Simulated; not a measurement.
**Yb2Ti: what a guessed cell relaxes into**

The task: take a trial cell of Yb2Ti to zero force and stress.

Method: DFT PBE, scalar-relativistic, plane waves, PAW.

## 1. The starting structure

Symmetry: Pn-3m, No. 224, cubic system. The conventional cell has a = 5.035 Å, b = 5.035 Å, c = 5.035 Å, α = 90.00°, β = 90.00°, γ = 90.00°. Yb (site symmetry -3m) is surrounded by 2 Ti at 2.18 Å. Ti (site symmetry -43m) has 4 Yb at 2.18 Å in its first shell of neighbours.

Structure file:

```
Yb Ti
1.0
     5.03482    0.00000    0.00000
     0.00000    5.03482    0.00000
     0.00000    0.00000    5.03482
Yb Ti
4 2
Direct
  0.25000 0.75000 0.25000
  0.75000 0.25000 0.25000
  0.25000 0.25000 0.75000
  0.75000 0.75000 0.75000
  0.00000 0.00000 0.00000
  0.50000 0.50000 0.50000
```

Recipe of the guess: species swapped into a database cell of Ti2H (Pn-3m, No. 224), with Yb on the Ti sites and Ti on the H sites. Lengths come from tabulated atomic sizes and are only a guess.

## 2. A first look at the guess

The input, input.yaml:

```yaml
crystal:
  lattice:
    - [5.03482083, 0.0, 0.0]
    - [0.0, 5.03482083, 0.0]
    - [0.0, 0.0, 5.03482083]
  atoms:
    - { symbol: Yb, position: [0.25, 0.75, 0.25] }
    - { symbol: Yb, position: [0.75, 0.25, 0.25] }
    - { symbol: Yb, position: [0.25, 0.25, 0.75] }
    - { symbol: Yb, position: [0.75, 0.75, 0.75] }
    - { symbol: Ti, position: [0.0, 0.0, 0.0] }
    - { symbol: Ti, position: [0.5, 0.5, 0.5] }
basis:
  ecutwfc: 420
kpoints:
  mp_grid: { grid: [4, 4, 4] }
hamiltonian:
  xc: pbe
scf:
  occupations: { method: gaussian, width: 0.1 }
  lower_state_search: "off"
output:
  forces: true
  stress: true
  eigenvalues: true
```

Launch:

```bash
$ dft run input.yaml --threads 1 --pin off --max-ram 2560MiB --backend cpu --events-out ev --progress --plain --runs-dir out
```

Standard output (excerpt; [...] marks lines left out):

```text
Warning: RAYON_NUM_THREADS=1 ignored (pool sized by the plan → 1); use --threads N
[...]
Pseudopotentials: kind: paw
Pseudopotential: Yb, paw, valence charge 24, recommended cutoff 420 eV (normal), Yb.paw
Pseudopotential: Ti, paw, valence charge 12, recommended cutoff 420 eV (normal), Ti.paw
Functional definition: PBE
[...]
Crystal: 6 atoms, lattice volume = 127.630 Å³
Basis set: ecut = 420 eV, 2517 PW (Γ), exchange–correlation on 72×72×72 points (8 copies of the dense FFT grid, shifted against one another)
Bands: 72, of which v1, the nominal top of the filled ones, is band 60 counted from 1 (59 counted from 0)
Symmetry: 48 space group operations
Space group: Pn-3m (ITA 224), of the structure as read, at distance tolerance 5.0e-5 Å
[...]
SCF converged after 9 iterations
Free energy (F): -60167.645133 eV
[...]
E sigma→0 (E₀):  -60167.620018 eV
Entropy (-TS):   -0.050230 eV (-8.372 meV/atom)
Fermi energy:    15.563870 eV
[...]
--- Forces (eV/Å), atoms counted from 1 ---
  atom   1  Yb     0.00000000    -0.00000000    -0.00000000
  atom   2  Yb     0.00000000    -0.00000000    -0.00000000
  atom   3  Yb     0.00000000    -0.00000000     0.00000000
  atom   4  Yb     0.00000000    -0.00000000     0.00000000
  atom   5  Ti     0.00000000    -0.00000000     0.00000000
  atom   6  Ti     0.00000000    -0.00000000     0.00000000
[...]
--- Stress (GPa, compression-positive) ---
       18.611788      -0.000000       0.000000
       -0.000000      18.611788       0.000000
        0.000000       0.000000      18.611788
  P = ⅓ Tr σ = 18.6118 GPa (186.118 kbar)
--- Band table (eV; the first three rows and the last of 10) ---
[...]
```

Wall time 7.3 s (1 thread of Intel Xeon Platinum 8259CL at 2.50GHz (Skylake/Cascade Lake), shared host); peak memory 0.47 GiB.

From the probe: pressure 18.6 GPa, largest force 0.00 eV/Å, gap on this mesh none (metal). A cheap, loose relaxation comes first.

(Continued in part 2 of 4.)
